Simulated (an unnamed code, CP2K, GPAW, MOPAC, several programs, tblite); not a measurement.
# AuBr from cheap methods to r2SCAN, part 2 of 3

Aim: run AuBr through methods of unlike cost and see what each gets.

Several programs; a static lattice, no spin polarisation. Earlier steps stand in the parts before.

## Step 4: PBE/SZV (small basis, CP2K 2026.2)

File run.inp:

```
&GLOBAL
 PROJECT run
 RUN_TYPE ENERGY_FORCE
 PRINT_LEVEL LOW
&END GLOBAL
&FORCE_EVAL
 METHOD QS
 STRESS_TENSOR ANALYTICAL
 &DFT
  BASIS_SET_FILE_NAME BASIS_MOLOPT
  POTENTIAL_FILE_NAME GTH_POTENTIALS
  &QS
   EXTRAPOLATION USE_GUESS
  &END QS
  &MGRID
   CUTOFF 350
   REL_CUTOFF 50
  &END MGRID
  &XC
   &XC_FUNCTIONAL PBE
   &END XC_FUNCTIONAL
  &END XC
  &KPOINTS
   SCHEME MONKHORST-PACK 5 5 5
   SYMMETRY F
   FULL_GRID F
  &END KPOINTS
  &SCF
   ADDED_MOS 14
   EPS_SCF 1e-6
   MAX_SCF 80
   &DIAGONALIZATION
   &END DIAGONALIZATION
   &MIXING
    METHOD BROYDEN_MIXING
    ALPHA 0.3
   &END MIXING
   &SMEAR
    METHOD FERMI_DIRAC
    ELECTRONIC_TEMPERATURE [K] 232
   &END SMEAR
   &PRINT
    &ITERATION_INFO
    &END ITERATION_INFO
   &END PRINT
  &END SCF
  &PRINT
   &BAND_STRUCTURE
    FILE_NAME bands.bs
    ADDED_MOS 6
    &KPOINT_SET
     UNITS B_VECTOR
     SPECIAL_POINT 0.00000000 0.00000000 0.00000000
     NPOINTS 0
    &END KPOINT_SET
    &KPOINT_SET
     UNITS B_VECTOR
     SPECIAL_POINT 0.00000000 0.00000000 0.50000000
     NPOINTS 0
    &END KPOINT_SET
    &KPOINT_SET
     UNITS B_VECTOR
     SPECIAL_POINT 0.25000000 0.25000000 0.25000000
     NPOINTS 0
    &END KPOINT_SET
    &KPOINT_SET
     UNITS B_VECTOR
     SPECIAL_POINT 0.00000000 0.50000000 0.00000000
     NPOINTS 0
    &END KPOINT_SET
    &KPOINT_SET
     UNITS B_VECTOR
     SPECIAL_POINT 0.50000000 0.50000000 -0.50000000
     NPOINTS 0
    &END KPOINT_SET
    &KPOINT_SET
     UNITS B_VECTOR
     SPECIAL_POINT 0.39415146 0.60584854 -0.39415146
     NPOINTS 0
    &END KPOINT_SET
    &KPOINT_SET
     UNITS B_VECTOR
     SPECIAL_POINT -0.39415146 0.39415146 0.39415146
     NPOINTS 0
    &END KPOINT_SET
    &KPOINT_SET
     UNITS B_VECTOR
     SPECIAL_POINT -0.28830292 0.28830292 0.50000000
     NPOINTS 0
    &END KPOINT_SET
    &KPOINT_SET
     UNITS B_VECTOR
     SPECIAL_POINT 0.50000000 0.50000000 -0.28830292
     NPOINTS 0
    &END KPOINT_SET
    &KPOINT_SET
     UNITS B_VECTOR
     SPECIAL_POINT 0.25000000 0.00000000 0.00000000
     NPOINTS 0
    &END KPOINT_SET
    &KPOINT_SET
     UNITS B_VECTOR
     SPECIAL_POINT 0.00000000 0.25000000 0.00000000
     NPOINTS 0
    &END KPOINT_SET
    &KPOINT_SET
     UNITS B_VECTOR
     SPECIAL_POINT 0.00000000 0.00000000 0.25000000
     NPOINTS 0
    &END KPOINT_SET
    &KPOINT_SET
     UNITS B_VECTOR
     SPECIAL_POINT 0.25000000 0.25000000 0.00000000
     NPOINTS 0
    &END KPOINT_SET
    &KPOINT_SET
     UNITS B_VECTOR
     SPECIAL_POINT 0.25000000 0.00000000 0.25000000
     NPOINTS 0
    &END KPOINT_SET
    &KPOINT_SET
     UNITS B_VECTOR
     SPECIAL_POINT 0.00000000 0.25000000 0.25000000
     NPOINTS 0
    &END KPOINT_SET
   &END BAND_STRUCTURE
  &END PRINT
 &END DFT
 &SUBSYS
  &CELL
   A 6.71125686 0.00000000 0.00000000
   B -0.47753918 6.69424567 0.00000000
   C -3.11685884 -3.34712283 4.91150979
  &END CELL
  &COORD
   SCALED
   Au 0.87500000 0.12500000 0.75000000
   Au 0.87500000 0.62500000 0.75000000
   Au 0.37500000 0.12500000 0.25000000
   Au 0.87500000 0.12500000 0.25000000
   Br 0.30973932 0.30973932 -0.00000000
   Br 0.05973932 0.55973932 0.50000000
   Br 0.44026068 0.94026068 0.50000000
   Br 0.69026068 0.69026068 0.00000000
  &END COORD
  &KIND Au
   BASIS_SET SZV-MOLOPT-SR-GTH
   POTENTIAL GTH-PBE
  &END KIND
  &KIND Br
   BASIS_SET SZV-MOLOPT-SR-GTH
   POTENTIAL GTH-PBE
  &END KIND
 &END SUBSYS
 &PRINT
  &STRESS_TENSOR
  &END STRESS_TENSOR
  &FORCES
  &END FORCES
 &END PRINT
&END FORCE_EVAL
```

Command:

```sh
$ cp2k.psmp -i run.inp
```

Output:

```text
3rdl6c

 CP2K| version string:                                       CP2K version 2026.2
 CP2K|            -lib tblite libvori libbqb
 CP2K| Input file name                                                   run.inp

 GLOBAL| Force Environment number                                              1
 GLOBAL| Cholesky decomposition library                                ScaLAPACK
 GLOBAL| Direct generalized diagonalization requested                          F
 GLOBAL| Matrix multiplication library                                 ScaLAPACK

 GENERATE|  Preliminary Number of Bonds generated:                             0
 GENERATE|  Achieved consistency in connectivity generation.

 *******************************************************************************
 *******************************************************************************
 **                                                                           **
 **     #####                         ##              ##                      **
 **    ##   ##            ##          ##              ##                      **
 **   ##     ##                       ##            ######                    **
 **   ##     ##  ##   ##  ##   #####  ##  ##   ####   ##    #####    #####    **
 **   ##     ##  ##   ##  ##  ##      ## ##   ##      ##   ##   ##  ##   ##   **
 **   ##  ## ##  ##   ##  ##  ##      ####     ###    ##   ######   ######    **
 **    ##  ###   ##   ##  ##  ##      ## ##      ##   ##   ##       ##        **
 **     #######   #####   ##   #####  ##  ##  ####    ##    #####   ##        **
 **           ##                                                    ##        **
 **                                                                           **
 **                                                ... make the atoms dance   **
 **                                                                           **
 **                      J. Chem. Phys. 152, 194103 (2020)                    **
 **                                                                           **
 *******************************************************************************

 TOTAL NUMBERS AND MAXIMUM NUMBERS

  Total number of            - Atomic kinds:                                   2
                             - Atoms:                                          8
                             - Shell sets:                                     8
                             - Shells:                                        20
                             - Primitive Cartesian functions:                 36
                             - Cartesian basis functions:                     56
                             - Spherical basis functions:                     52

  Maximum angular momentum of- Orbital basis functions:                        2
                             - Local part of the GTH pseudopotential:          0
                             - Non-local part of the GTH pseudopotential:      4

[... 48 lines left out ...]
  *** SCF run converged in    11 steps ***
[... 8 lines left out ...]
  Core Hamiltonian energy:                                     99.87454136448986
  Hartree energy:                                              87.13153982505659
  Exchange-correlation energy:                                -31.54791147755214
  Electronic entropic energy:                                  -0.00000000000009
  Fermi energy:                                                 0.17661697332121
[... 1 line left out ...]
  Total energy:                                              -186.53634283960383
  Total energy (extrapolated to T->0):                       -186.53634283960378
[... 50 lines left out ...]
 KPOINTS| Special point     1 not specifi     0.000000     0.000000     0.250000
 KPOINTS| Number of k-points in set   13                                       1
 KPOINTS| In units of b-vector [2pi/Bohr]
 KPOINTS| Special point     1 not specifi     0.250000     0.250000     0.000000
 KPOINTS| Number of k-points in set   14                                       1
 KPOINTS| In units of b-vector [2pi/Bohr]
 KPOINTS| Special point     1 not specifi     0.250000     0.000000     0.250000
 KPOINTS| Number of k-points in set   15                                       1
 KPOINTS| In units of b-vector [2pi/Bohr]
 KPOINTS| Special point     1 not specifi     0.000000     0.250000     0.250000

 ENERGY| Total FORCE_EVAL ( QS ) energy [hartree]           -186.536300811449223

 FORCES| Atomic forces [hartree/bohr]
 FORCES|   Atom     x               y               z               |f|
 FORCES|      1  3.74853258E-07 -2.66717860E-06  1.81945883E-06   3.25035184E-06
 FORCES|      2  4.28720408E-07  2.63730561E-06  2.30582667E-06   3.52930854E-06
 FORCES|      3 -2.60524694E-06 -6.04009275E-07 -2.31182215E-06   3.53506159E-06
[... 5 lines of this table left out ...]
 FORCES| Sum     8.74718632E-07 -8.14541531E-07 -9.09088018E-14
 FORCES| Total atomic force                                       1.19524499E-06

 STRESS| Analytical stress tensor [bar]
 STRESS|                        x                   y                   z
 STRESS|      x        1.20843822879E+05   2.58847707565E+04   6.36385936765E-01
 STRESS|      y        2.58847707565E+04   1.24536837214E+05   6.96041354899E-01
 STRESS|      z        6.36385936765E-01   6.96041354899E-01   9.67406691202E+04
 STRESS| 1/3 Trace                                             1.14040443071E+05
 STRESS| Determinant                                           1.39108111081E+15

 STRESS| Eigenvectors and eigenvalues of the analytical stress tensor [bar]
 STRESS|                        1                   2                   3
 STRESS| Eigenvalues   9.67397818792E+04   9.67406691867E+04   1.48640878147E+05
 STRESS|      x           0.731796935665     -0.007118037893      0.681485567337
 STRESS|      y          -0.681453573061      0.006603527881      0.731831552464
 STRESS|      z           0.009709413666      0.999952862367      0.000018170887
```

Hardware: 2 threads of Arm Neoverse V2, shared host.

Gap 1.82 eV; pressure 11.4 GPa.

Further single points at scaled volumes (the reference cell, shape and fractional coordinates held; logs not shown):

| volume (Å³/atom) | energy (meV/atom, from the lowest) |
| --- | --- |
| 24.27 | 517.5 |
| 25.93 | 295.7 |
| 27.58 | 148.2 |
| 29.24 | 54.4 |
| 30.89 | 0.0 |

The lowest point lies at the end of the range, so no fit is made.

## Step 5: coarse PBE (low cutoff and mesh, the unnamed code)

File input.yaml:

```yaml
crystal:
  lattice:
    - [-3.4729618764, 3.4729618764, 4.5736244169]
    - [3.4729618764, -3.4729618764, 4.5736244169]
    - [3.4729618764, 3.4729618764, -4.5736244169]
  atoms:
    - { symbol: Au, position: [0.875, 0.125, 0.75] }
    - { symbol: Au, position: [0.875, 0.625, 0.75] }
    - { symbol: Au, position: [0.375, 0.125, 0.25] }
    - { symbol: Au, position: [0.875, 0.125, 0.25] }
    - { symbol: Br, position: [0.3097393186, 0.3097393186, 0.0] }
    - { symbol: Br, position: [0.0597393186, 0.5597393186, 0.5] }
    - { symbol: Br, position: [0.4402606814, 0.9402606814, 0.5] }
    - { symbol: Br, position: [0.6902606814, 0.6902606814, 0.0] }
kpoints:
  mp_grid: { grid: [2, 2, 2] }
  band_path:
    path:
      - [0.0, 0.0, 0.0]
      - [0.0, 0.0, 0.5]
      - [0.25, 0.25, 0.25]
      - [0.0, 0.5, 0.0]
      - [0.5, 0.5, -0.5]
      - [0.3941514599, 0.6058485401, -0.3941514599]
      - [-0.3941514599, 0.3941514599, 0.3941514599]
      - [-0.2883029198, 0.2883029198, 0.5]
      - [0.5, 0.5, -0.2883029198]
    npoints: 1
hamiltonian:
  xc: pbe
scf:
  occupations: { method: fermi_dirac, width: 0.02 }
  n_extra_bands: 6
output:
  forces: true
  stress: true
  eigenvalues: true
basis:
  ecutwfc: 260
```

Command:

```sh
$ dft run input.yaml --threads 2 --pin off --max-ram 3686MiB --backend cpu --events-out ev --progress --plain --runs-dir out
```

Output, cut to the lines that bear on the results:

```text
Warning: basis.ecutwfc = 260 eV is below the records' recommended 420 eV, and the density's cutoff is lower with it unless basis.ecutrho_ratio is high enough to keep the records' density cutoff: compare with a run at a higher cutoff
Warning: RAYON_NUM_THREADS=2 ignored (pool sized by the plan → 2); use --threads N
scf.n_extra_bands = 6 over 52 filled bands (N_el = 104.0): the run solves 58 bands
[...]
Pseudopotentials: kind: paw
Pseudopotential: Au, paw, valence charge 19, recommended cutoff 420 eV (normal), Au.paw
[...]
  atom   2  Au     0.00000000     0.00000000    -0.00000000
  atom   3  Au     0.00000000     0.00000000     0.00000000
  atom   4  Au     0.00000000    -0.00000000     0.00000000
  atom   5  Br     0.00000000     0.00000000     0.22310388
  atom   6  Br    -0.00000000     0.00000000     0.22310388
  atom   7  Br     0.00000000    -0.00000000    -0.22310388
  atom   8  Br     0.00000000     0.00000000    -0.22310388
[...]
--- Stress (GPa, compression-positive) ---
        3.227161       0.000000       0.000000
        0.000000       3.227161       0.000000
        0.000000      -0.000000       3.450443
  P = ⅓ Tr σ = 3.3016 GPa (33.016 kbar)
--- Band table (eV) ---
[...]
```

Run time: 2 s. Hardware: 2 threads of Arm Neoverse V2, shared host; peak memory 0.35 GiB.

Gap 1.71 eV; pressure 3.3 GPa.

Further single points at scaled volumes (the reference cell, shape and fractional coordinates held; logs not shown):

```
volume (Å³/atom)  energy (meV/atom, from the lowest)
           25.38                               109.4
           26.48                                63.0
           27.58                                12.5
           28.69                                 0.0
           29.79                                 9.6
           30.89                                 6.7
```

No fit is made from these points.

[end of part 2 of 3]
